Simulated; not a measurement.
**CH7FGeSi: reading failed and doubtful runs**

3 inputs were typed for CH7FGeSi. Each is run as it stands; the log then has to tell whether the result can be used.

Method: the settings change from run to run; program: unnamed code, Gaussian basis.

## 1. The geometry

The geometry comes from an earlier relaxation with PBE0-D4 in a triple-zeta def2 set; it is a stationary point, not always the lowest conformer.

SMILES `C[SiH](F)[GeH3]`, 11 atoms, charge 0, spin multiplicity 1.

Atoms are counted from 1 here; the program's logs count them from 0.

Bond lengths: C1–Si2 1.858 Å, C1–H5 1.094 Å, C1–H6 1.093 Å, C1–H7 1.092 Å, Si2–F3 1.609 Å, Si2–Ge4 2.383 Å, Si2–H8 1.488 Å, Ge4–H9 1.540 Å, Ge4–H10 1.539 Å, Ge4–H11 1.537 Å. Angles: Si2–C1–H5 110.0°, Si2–C1–H6 110.7°, Si2–C1–H7 111.3°, H5–C1–H6 108.1°, H5–C1–H7 108.2°, H6–C1–H7 108.5°, C1–Si2–F3 108.8°, C1–Si2–Ge4 112.3°, C1–Si2–H8 110.4°, F3–Si2–Ge4 108.2°, F3–Si2–H8 106.8°, Ge4–Si2–H8 110.2°, Si2–Ge4–H9 109.7°, Si2–Ge4–H10 111.0°, Si2–Ge4–H11 111.6°, H9–Ge4–H10 107.9°, H9–Ge4–H11 108.1°, H10–Ge4–H11 108.4°.

## 2. Input 1

in.yaml

```yaml
crystal:
  periodic: [false, false, false]
  atoms:
    - {symbol: C, position_ang: [0.198447, 1.571456, 0.734901]}
    - {symbol: Si, position_ang: [0.401263, -0.275595, 0.712749]}
    - {symbol: F, position_ang: [1.971468, -0.625050, 0.762896]}
    - {symbol: Ge, position_ang: [-0.519024, -1.264515, -1.249847]}
    - {symbol: H, position_ang: [-0.864060, 1.830545, 0.743431]}
    - {symbol: H, position_ang: [0.660227, 1.999843, 1.627930]}
    - {symbol: H, position_ang: [0.653816, 2.031474, -0.144715]}
    - {symbol: H, position_ang: [-0.212370, -0.878886, 1.927136]}
    - {symbol: H, position_ang: [-2.033632, -0.990539, -1.307194]}
    - {symbol: H, position_ang: [0.117116, -0.668878, -2.517995]}
    - {symbol: H, position_ang: [0.248447, 1.621456, 0.734901]}
basis:
  gaussian: {orbitals: cc-pVTZ-DK, final_grid: {core_spheres: 20, valence_spheres: 16, degree: 47}}
total_charge: 1
magnetization: {spin_polarized: true, initial_magnetization: 1}
hamiltonian: {xc: {name: HSE06}, dispersion: d3bjatm}
output: {forces: true}
```

Command:

```
$ dft run in.yaml --threads 4 --pin off --events-out ev --progress --plain --max-ram 10444MiB
```

The program printed, cut to the lines that bear on the results:

```text
Functional definition: HSE06
  name "HSE06"
  cite "Heyd, Scuseria & Ernzerhof, J. Chem. Phys. 118, 8207 (2003) doi:10.1063/1.1564060"
  cite "Krukau, Vydrov, Izmaylov & Scuseria, J. Chem. Phys. 125, 224106 (2006) doi:10.1063/1.2404663"
  cite "Heyd & Scuseria, J. Chem. Phys. 120, 7274 (2004) doi:10.1063/1.1668634"
  cite "Ernzerhof & Perdew, J. Chem. Phys. 109, 3313 (1998) doi:10.1063/1.476928"
  cite "Perdew, Burke & Ernzerhof, Phys. Rev. Lett. 77, 3865 (1996) doi:10.1103/PhysRevLett.77.3865"
  parent pbe
[...]
  # The whole range is PBE's own exchange, as in plane waves. The composition of these papers is wPBEh.
[...]
1443 factors; their error is unknown
116 factors; integrals over basis functions are off by at most 5.1e-7 eV
[...]
mean field -67994.61051228 eV, -2498.7558479238 hartree, gradient 4.6e-5 eV, S^2 0.753376; 0 other end points of the search recorded, 0 dependent functions left out
[...]
reference -67994.61055764 eV, -2498.7558495908 hartree; 34, 33 occupied and 201, 202 virtual orbitals, 1443 factors
Total energy: -67994.78362710 eV, -2498.7622097764 hartree
Relativity: scalar
Atom 0 at     0.198447     1.571456     0.734901 Å, force -11266.273274 -11264.982282     0.337425 eV/Å
Atom 1 at     0.401263    -0.275595     0.712749 Å, force     0.140996    -1.982694    -0.523921 eV/Å
Atom 2 at     1.971468    -0.625050     0.762896 Å, force    -0.516873     0.820988     0.059408 eV/Å
Atom 3 at    -0.519024    -1.264515    -1.249847 Å, force    -0.150617     0.564424    -0.211985 eV/Å
Atom 4 at    -0.864060     1.830545     0.743431 Å, force     2.701575    -0.566258    -0.030729 eV/Å
Atom 5 at     0.660227     1.999843     1.627930 Å, force    -1.117809    -0.787702    -2.020716 eV/Å
Atom 6 at     0.653816     2.031474    -0.144715 Å, force    -1.114995    -1.036239     2.019774 eV/Å
Atom 7 at    -0.212370    -0.878886     1.927136 Å, force     0.015510     0.672045     0.091801 eV/Å
Atom 8 at    -2.033632    -0.990539    -1.307194 Å, force     0.072635    -0.170143     0.106252 eV/Å
Atom 9 at     0.117116    -0.668878    -2.517995 Å, force     0.080859    -0.162978     0.077141 eV/Å
Atom 10 at     0.248447     1.621456     0.734901 Å, force 11266.161994 11267.630840     0.095550 eV/Å
Dipole moment:    -0.236863     1.593043     0.657614 e Å
```

Wall time 13 s (4 threads of Intel Xeon Platinum 8259CL at 2.50GHz, shared host); peak memory 1 GiB.

Diagnosis: It ended without an error, which proves nothing about the input. One atom was put on top of another. The shortest distance is 0.07 Å (C1–H11), against 1.09 Å in the relaxed molecule. It also asks for charge 1 and multiplicity 2, another species or state than the molecule above. Its energy is no property of the relaxed molecule. Fix: restore the atom's position, and set charge and spin to those of the species named.

## 3. Input 2

in.yaml

```yaml
crystal:
  periodic: [false, false, false]
  atoms:
    - {symbol: C, position_ang: [0.147354, 1.133465, 0.405477]}
    - {symbol: Si, position_ang: [0.352691, -0.197124, 0.527969]}
    - {symbol: F, position_ang: [1.201874, -0.414151, 0.531132]}
    - {symbol: Ge, position_ang: [-0.320343, -0.833014, -0.656049]}
    - {symbol: H, position_ang: [-0.629364, 1.287277, 0.419711]}
    - {symbol: H, position_ang: [0.343104, 1.338405, 0.961862]}
    - {symbol: H, position_ang: [0.505280, 1.436682, -0.099403]}
    - {symbol: H, position_ang: [-0.226333, -0.499258, 1.337099]}
    - {symbol: H, position_ang: [-1.202179, -0.628992, -0.987694]}
    - {symbol: H, position_ang: [0.021354, -0.338951, -1.831150]}
    - {symbol: H, position_ang: [-0.118745, -1.958182, -0.875625]}
basis:
  gaussian: {orbitals: def2-SVP}
hamiltonian: {xc: {name: SPW92}}
```

The command is unchanged.

The program printed:

```text
Functional definition: SPW92
  name "SPW92"
  cite "Dirac, Proc. Camb. Phil. Soc. 26, 376 (1930) doi:10.1017/S0305004100016108"
  cite "Slater, Phys. Rev. 81, 385 (1951) doi:10.1103/PhysRev.81.385"
  cite "Perdew & Wang, Phys. Rev. B 45, 13244 (1992) doi:10.1103/PhysRevB.45.13244"
  exchange = slater_x
  correlation = pw_c
1259 factors; their error is unknown
mean field evaluation 1: about -67967.8008 eV, gradient 1.2e2 eV
mean field evaluation 2: about -67889.5420 eV, gradient 2.2e2 eV
mean field evaluation 4: about -67995.1793 eV, gradient 1.3e1 eV
mean field evaluation 8: about -67995.6324 eV, gradient 3.0e-1 eV
mean field evaluation 16: about -67995.5207 eV, gradient 2.2e-4 eV
mean field -67995.52074578 eV, -2498.7892983883 hartree, gradient 3.7e-5 eV, S^2 0.000000; 0 other end points of the search recorded, 0 dependent functions left out
reference -67995.52077952 eV, -2498.7892996278 hartree; 34, 34 occupied and 79, 79 virtual orbitals, 1259 factors
Total energy: -67995.52077952 eV, -2498.7892996278 hartree
```

Run time: 0.75 s. Hardware: 4 threads of Intel Xeon Platinum 8259CL at 2.50GHz, shared host.

What is wrong: It ended without an error, which proves nothing about the input. The geometry is squeezed well below its size. The shortest distance is 0.62 Å (C1–H6), against 1.09 Å in the relaxed molecule. Its coordinates are also moved off the relaxed structure. Its energy is no property of the relaxed molecule. Cure: use the relaxed coordinates.

## 4. Input 3

in.yaml

```yaml
crystal:
  periodic: [true, true, true]
  atoms:
    - {symbol: C, position_ang: [0.198447, 1.571456, 0.734901]}
    - {symbol: Si, position_ang: [0.401263, -0.275595, 0.712749]}
    - {symbol: F, position_ang: [1.971468, -0.625050, 0.762896]}
    - {symbol: Ge, position_ang: [-0.519024, -1.264515, -1.249847]}
    - {symbol: H, position_ang: [-0.864060, 1.830545, 0.743431]}
    - {symbol: H, position_ang: [0.660227, 1.999843, 1.627930]}
    - {symbol: H, position_ang: [0.653816, 2.031474, -0.144715]}
    - {symbol: H, position_ang: [-0.212370, -0.878886, 1.927136]}
    - {symbol: H, position_ang: [-2.033632, -0.990539, -1.307194]}
    - {symbol: H, position_ang: [0.117116, -0.668878, -2.517995]}
    - {symbol: H, position_ang: [-0.307952, -2.786855, -1.268794]}
basis:
  gaussian: {orbitals: x2c-TZVPPall}
hamiltonian: {xc: {name: r2SCAN}, dispersion: d3bj}
scf: {lower_state_search: light}
output: {forces: true}
```

Launched as before.

The program printed:

```text
Error: YAML parse error: error: line 2 column 3: crystal: missing field `lattice` (a structure is typed as `lattice` and `atoms`, a molecule's as `atoms` in Å alone, or read from a run's directory, `checkpoint`)
 --> <input>:2:3
  |
1 | crystal:
2 |   periodic: [true, true, true]
  |   ^ crystal: missing field `lattice` (a structure is typed as `lattice` and `atoms`, a molecule's as `atoms` in Å alone, or read from a run's directory, `checkpoint`)
3 |   atoms:
4 |     - {symbol: C, position_ang: [0.198447, 1.571456, 0.734901]}
  |
```

It took 0.05 s on 4 threads of Intel Xeon Platinum 8259CL at 2.50GHz, shared host.

What is wrong: Refused before any calculation. The molecule is marked periodic without a cell. Cure: set periodic to false, or give a lattice.

## 5. Summary

| input | level | ended | cause | time |
| --- | --- | --- | --- | --- |
| 1 | HSE06/cc-pVTZ-DK | converged | one atom was put on top of another | 13 s |
| 2 | SPW92/def2-SVP | converged | the geometry is squeezed well below its size | 0.75 s |
| 3 | r2SCAN/x2c-TZVPPall | refused | the molecule is marked periodic without a cell | 0.05 s |

**Reading.** 2 converged, 1 refused. A refusal costs next to no computing time. The dangerous case is the input that converges on a wrong geometry, charge, spin, basis or grid: often only a look at the input shows it.
